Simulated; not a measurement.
**C3H7B: single points with varied inputs**

Aim: run C3H7B under a spread of inputs, and see what each costs and gives.

The runs use an electronic-structure code, Gaussian basis; the settings change from run to run.

### 1 The molecule

The geometry comes from an earlier relaxation with PBE0-D4 in a triple-zeta def2 set; it is a stationary point, not always the lowest conformer.

SMILES `BC1CC1`, 11 atoms, charge 0, spin multiplicity 1.

Atoms are counted from 1 here; the program's logs count them from 0.

Bond lengths: B1–C2 1.518 Å, B1–H5 1.201 Å, B1–H6 1.198 Å, C2–C3 1.534 Å, C2–C4 1.532 Å, C2–H7 1.085 Å, C3–C4 1.467 Å, C3–H8 1.082 Å, C3–H9 1.083 Å, C4–H10 1.083 Å, C4–H11 1.082 Å. Angles: C2–B1–H5 118.6°, C2–B1–H6 122.4°, H5–B1–H6 119.0°, B1–C2–C3 117.3°, B1–C2–C4 117.8°, B1–C2–H7 120.5°, C3–C2–C4 57.2°, C3–C2–H7 114.1°, C4–C2–H7 114.2°, C2–C3–C4 61.4°, C2–C3–H8 117.2°, C2–C3–H9 115.5°, C4–C3–H8 118.7°, C4–C3–H9 118.6°, H8–C3–H9 114.9°, C2–C4–C3 61.5°, C2–C4–H10 115.6°, C2–C4–H11 117.2° and more.

### 2 wB97/aug-cc-pVTZ

Options: multiplicity 3.

File in.yaml:

```yaml
crystal:
  periodic: [false, false, false]
  atoms:
    - {symbol: B, position_ang: [-1.072231, 1.130882, -0.364221]}
    - {symbol: C, position_ang: [0.220553, 0.552815, 0.183049]}
    - {symbol: C, position_ang: [0.163785, -0.858755, 0.779919]}
    - {symbol: C, position_ang: [0.810823, -0.671645, -0.523731]}
    - {symbol: H, position_ang: [-1.866260, 0.386484, -0.871963]}
    - {symbol: H, position_ang: [-1.327779, 2.299411, -0.304871]}
    - {symbol: H, position_ang: [0.960156, 1.198471, 0.644114]}
    - {symbol: H, position_ang: [-0.803827, -1.342570, 0.815462]}
    - {symbol: H, position_ang: [0.786902, -1.023038, 1.649865]}
    - {symbol: H, position_ang: [1.891700, -0.705630, -0.575371]}
    - {symbol: H, position_ang: [0.301577, -1.023425, -1.411754]}
basis:
  gaussian: {orbitals: aug-cc-pVTZ}
magnetization: {spin_polarized: true, initial_magnetization: 2}
hamiltonian: {xc: {name: wB97}}
output: {forces: true}
```

Started as:

```
$ dft run in.yaml --threads 2 --pin off --events-out ev --progress --plain --max-ram 4352MiB
```

The log of the run, cut to the lines that bear on the results:

```text
Functional definition: wB97
  name "wB97"
  cite "Chai & Head-Gordon, J. Chem. Phys. 128, 084106 (2008) doi:10.1063/1.2834918"
  cite "Becke, J. Chem. Phys. 107, 8554 (1997) doi:10.1063/1.475007"
[...]
  # The coefficients of nought are those of the uniform gas.
[...]
      + integral(e_c_pw_opposite_spin*poly(b97_u_opposite, 1, cos1, cos2, cos3, cos4))
1274 factors; their error is unknown
801 factors; integrals over basis functions are off by at most 3.0e-5 eV
[...]
mean field -3895.16960001 eV, -143.1448425595 hartree, gradient 6.7e-6 eV, S^2 2.011262; 4 other end points of the search recorded, 0 dependent functions left out
[...]
reference -3895.16959340 eV, -143.1448423168 hartree; 16, 14 occupied and 329, 331 virtual orbitals, 1274 factors
Total energy: -3895.16959340 eV, -143.1448423168 hartree
Atom 0 at    -1.072231     1.130882    -0.364221 Å, force    -0.547979    -2.813739    -0.735472 eV/Å
Atom 1 at     0.220553     0.552815     0.183049 Å, force     1.836881    -0.093622     0.946085 eV/Å
Atom 2 at     0.163785    -0.858755     0.779919 Å, force    -1.171587     0.802606     1.950792 eV/Å
Atom 3 at     0.810823    -0.671645    -0.523731 Å, force     0.702217     1.364091    -1.884102 eV/Å
Atom 4 at    -1.866260     0.386484    -0.871963 Å, force    -0.918492     0.615308    -0.345586 eV/Å
Atom 5 at    -1.327779     2.299411    -0.304871 Å, force    -0.013811     1.196190     0.172075 eV/Å
Atom 6 at     0.960156     1.198471     0.644114 Å, force     0.227628    -0.275961     0.073230 eV/Å
Atom 7 at    -0.803827    -1.342570     0.815462 Å, force    -0.008105    -0.227550    -0.216398 eV/Å
Atom 8 at     0.786902    -1.023038     1.649865 Å, force    -0.016989    -0.160846     0.066818 eV/Å
Atom 9 at     1.891700    -0.705630    -0.575371 Å, force     0.058166    -0.132763    -0.092679 eV/Å
Atom 10 at     0.301577    -1.023425    -1.411754 Å, force    -0.147929    -0.273715     0.065237 eV/Å
Dipole moment:     0.396694    -0.252873     0.162188 e Å
```

It took 2.6 min on 2 threads of Arm Neoverse V1, shared host; peak memory 1.4 GiB.

Largest force 2.959 eV/Å, dipole 2.39 D, ⟨S²⟩ 2.011.

### 3 r2SCANh/6-31G

This run has high accuracy.

in.yaml, as its differences from that of step 2:

```diff
@@ -15,5 +15,4 @@
 basis:
-  gaussian: {orbitals: aug-cc-pVTZ}
-magnetization: {spin_polarized: true, initial_magnetization: 2}
-hamiltonian: {xc: {name: wB97}}
-output: {forces: true}
+  gaussian: {orbitals: 6-31G}
+hamiltonian: {xc: {name: r2SCANh}}
+accuracy: high
```

The command is unchanged.

The log of the run, cut to the lines that bear on the results:

```text
Functional definition: r2SCANh
  name "r2SCANh"
  cite "Bursch, Neugebauer, Ehlert & Grimme, J. Chem. Phys. 156, 134105 (2022) doi:10.1063/5.0086040"
  cite "Furness, Kaplan, Ning, Perdew & Sun, J. Phys. Chem. Lett. 11, 8208 (2020) doi:10.1021/acs.jpclett.0c02405"
  cite "Furness, Kaplan, Ning, Perdew & Sun, J. Phys. Chem. Lett. 11, 9248 (2020) doi:10.1021/acs.jpclett.0c03077"
  parent r2scan
[...]
1378 factors; integrals over basis functions are off by at most 3.4e-9 eV
[...]
mean field -3896.28676391 eV, -143.1858975757 hartree, gradient 5.0e-8 eV, S^2 0.000000; 0 other end points of the search recorded, 0 dependent functions left out
reference -3896.28676440 eV, -143.1858975937 hartree; 15, 15 occupied and 35, 35 virtual orbitals, 1378 factors
Total energy: -3896.28676440 eV, -143.1858975937 hartree
```

Run time: 4.2 s. Hardware: 2 threads of Arm Neoverse V1, shared host.

### 4 wB97/def2-mTZVP

in.yaml, as its differences from that of step 3:

```diff
@@ -15,4 +15,4 @@
 basis:
-  gaussian: {orbitals: 6-31G}
-hamiltonian: {xc: {name: r2SCANh}}
-accuracy: high
+  gaussian: {orbitals: def2-mTZVP}
+hamiltonian: {xc: {name: wB97}}
+output: {forces: true}
```

Same command.

The log of the run, cut to the lines that bear on the results:

```text
Functional definition: wB97
  name "wB97"
  cite "Chai & Head-Gordon, J. Chem. Phys. 128, 084106 (2008) doi:10.1063/1.2834918"
  cite "Becke, J. Chem. Phys. 107, 8554 (1997) doi:10.1063/1.475007"
[...]
  # The coefficients of nought are those of the uniform gas.
[...]
      + integral(e_c_pw_opposite_spin*poly(b97_u_opposite, 1, cos1, cos2, cos3, cos4))
1034 factors; their error is unknown
342 factors; integrals over basis functions are off by at most 1.9e-5 eV
[...]
mean field -3900.43695008 eV, -143.3384141045 hartree, gradient 4.4e-5 eV, S^2 0.000000; 0 other end points of the search recorded, 0 dependent functions left out
[...]
reference -3900.43693893 eV, -143.3384136947 hartree; 15, 15 occupied and 82, 82 virtual orbitals, 1034 factors
Total energy: -3900.43693893 eV, -143.3384136947 hartree
Atom 0 at    -1.072231     1.130882    -0.364221 Å, force    -0.264918     0.130300    -0.111384 eV/Å
Atom 1 at     0.220553     0.552815     0.183049 Å, force     0.253083    -0.289570     0.089739 eV/Å
Atom 2 at     0.163785    -0.858755     0.779919 Å, force    -0.058789     0.124082     0.124536 eV/Å
Atom 3 at     0.810823    -0.671645    -0.523731 Å, force     0.050480     0.146126    -0.095007 eV/Å
Atom 4 at    -1.866260     0.386484    -0.871963 Å, force    -0.006692     0.000953    -0.002602 eV/Å
Atom 5 at    -1.327779     2.299411    -0.304871 Å, force    -0.009681     0.003848    -0.005495 eV/Å
Atom 6 at     0.960156     1.198471     0.644114 Å, force     0.035160     0.026543     0.021150 eV/Å
Atom 7 at    -0.803827    -1.342570     0.815462 Å, force    -0.046125    -0.044798     0.000635 eV/Å
Atom 8 at     0.786902    -1.023038     1.649865 Å, force     0.026217    -0.033211     0.030518 eV/Å
Atom 9 at     1.891700    -0.705630    -0.575371 Å, force     0.043809    -0.026957    -0.005419 eV/Å
Atom 10 at     0.301577    -1.023425    -1.411754 Å, force    -0.022543    -0.037316    -0.046673 eV/Å
Dipole moment:     0.183766    -0.143781     0.070474 e Å
```

Wall time 4.7 s (2 threads of Arm Neoverse V1, shared host).

Largest force 0.395 eV/Å, dipole 1.17 D.

### 5 HSE06/def2-mTZVP

Set apart from the defaults: high accuracy.

in.yaml, as its differences from that of step 4:

```diff
@@ -16,3 +16,4 @@
   gaussian: {orbitals: def2-mTZVP}
-hamiltonian: {xc: {name: wB97}}
+hamiltonian: {xc: {name: HSE06}}
+accuracy: high
 output: {forces: true}
```

The command is unchanged.

The log of the run, cut to the lines that bear on the results:

```text
Functional definition: HSE06
  name "HSE06"
  cite "Heyd, Scuseria & Ernzerhof, J. Chem. Phys. 118, 8207 (2003) doi:10.1063/1.1564060"
  cite "Krukau, Vydrov, Izmaylov & Scuseria, J. Chem. Phys. 125, 224106 (2006) doi:10.1063/1.2404663"
  cite "Heyd & Scuseria, J. Chem. Phys. 120, 7274 (2004) doi:10.1063/1.1668634"
  cite "Ernzerhof & Perdew, J. Chem. Phys. 109, 3313 (1998) doi:10.1063/1.476928"
  cite "Perdew, Burke & Ernzerhof, Phys. Rev. Lett. 77, 3865 (1996) doi:10.1103/PhysRevLett.77.3865"
  parent pbe
[...]
  # The whole range is PBE's own exchange, as in plane waves. The composition of these papers is wPBEh.
[...]
2157 factors; integrals over basis functions are off by at most 3.6e-9 eV
113 factors; integrals over basis functions are off by at most 2.3e-9 eV
[...]
Atom 1 at     0.220553     0.552815     0.183049 Å, force    -0.036279     0.053617    -0.008605 eV/Å
Atom 2 at     0.163785    -0.858755     0.779919 Å, force     0.004670    -0.026732     0.005189 eV/Å
Atom 3 at     0.810823    -0.671645    -0.523731 Å, force     0.010721    -0.026240    -0.006501 eV/Å
Atom 4 at    -1.866260     0.386484    -0.871963 Å, force     0.015401     0.029798     0.013015 eV/Å
Atom 5 at    -1.327779     2.299411    -0.304871 Å, force     0.000542    -0.027561    -0.005569 eV/Å
Atom 6 at     0.960156     1.198471     0.644114 Å, force     0.022504     0.013030     0.013255 eV/Å
Atom 7 at    -0.803827    -1.342570     0.815462 Å, force    -0.010276    -0.016759     0.009130 eV/Å
Atom 8 at     0.786902    -1.023038     1.649865 Å, force     0.006760    -0.007957     0.020096 eV/Å
Atom 9 at     1.891700    -0.705630    -0.575371 Å, force     0.020990    -0.003656    -0.008227 eV/Å
Atom 10 at     0.301577    -1.023425    -1.411754 Å, force     0.002688    -0.012401    -0.017164 eV/Å
Dipole moment:     0.204803    -0.161748     0.078352 e Å
```

Run time: 6.5 s. Hardware: 2 threads of Arm Neoverse V1, shared host.

Largest force 0.065 eV/Å, dipole 1.31 D.

### 6 B2GP-PLYP/aug-cc-pVTZ

in.yaml, as its differences from that of step 5:

```diff
@@ -15,5 +15,4 @@
 basis:
-  gaussian: {orbitals: def2-mTZVP}
-hamiltonian: {xc: {name: HSE06}}
-accuracy: high
+  gaussian: {orbitals: aug-cc-pVTZ}
+hamiltonian: {xc: {name: B2GP-PLYP}}
 output: {forces: true}
```

Launched as before.

The log of the run, cut to the lines that bear on the results:

```text
Functional definition: B2GP-PLYP
  name "B2GP-PLYP"
  cite "Karton, Tarnopolsky, Lamère, Schatz & Martin, J. Phys. Chem. A 112, 12868 (2008) doi:10.1021/jp801805p"
  cite "Becke, Phys. Rev. A 38, 3098 (1988) doi:10.1103/PhysRevA.38.3098"
  cite "Lee, Yang & Parr, Phys. Rev. B 37, 785 (1988) doi:10.1103/PhysRevB.37.785"
[...]
1939 factors; integrals over basis functions are off by at most 1.1e-3 eV
[...]
mean field -3889.95040214 eV, -142.9530405756 hartree, gradient 5.1e-6 eV, S^2 0.000000; 0 other end points of the search recorded, 0 dependent functions left out
4 core orbitals not correlated: weight in the atoms' cores, before any rotation towards them, 1.000 or more for the frozen orbitals, at most 0.000 for the correlated occupied ones
reference -3889.95054515 eV, -142.9530458312 hartree; 11, 11 occupied and 330, 330 virtual orbitals, 1939 factors
[...]
Atom 1 at     0.220553     0.552815     0.183049 Å, force     0.113417     0.289748     0.099125 eV/Å
Atom 2 at     0.163785    -0.858755     0.779919 Å, force    -0.100879    -0.227983     0.306061 eV/Å
Atom 3 at     0.810823    -0.671645    -0.523731 Å, force     0.203961    -0.140517    -0.308076 eV/Å
Atom 4 at    -1.866260     0.386484    -0.871963 Å, force     0.121422     0.109508     0.077657 eV/Å
Atom 5 at    -1.327779     2.299411    -0.304871 Å, force     0.037563    -0.177743    -0.011118 eV/Å
Atom 6 at     0.960156     1.198471     0.644114 Å, force    -0.119472    -0.115125    -0.075915 eV/Å
Atom 7 at    -0.803827    -1.342570     0.815462 Å, force     0.155965     0.079805    -0.010267 eV/Å
Atom 8 at     0.786902    -1.023038     1.649865 Å, force    -0.095749     0.021058    -0.147450 eV/Å
Atom 9 at     1.891700    -0.705630    -0.575371 Å, force    -0.176355    -0.001456     0.014562 eV/Å
Atom 10 at     0.301577    -1.023425    -1.411754 Å, force     0.078507     0.057658     0.146221 eV/Å
Dipole moment:     0.190306    -0.151188     0.072379 e Å
```

Wall time 53 s (2 threads of Arm Neoverse V1, shared host); peak memory 1.6 GiB.

Largest force 0.395 eV/Å, dipole 1.22 D.

(Part 1 of 2 ends here.)
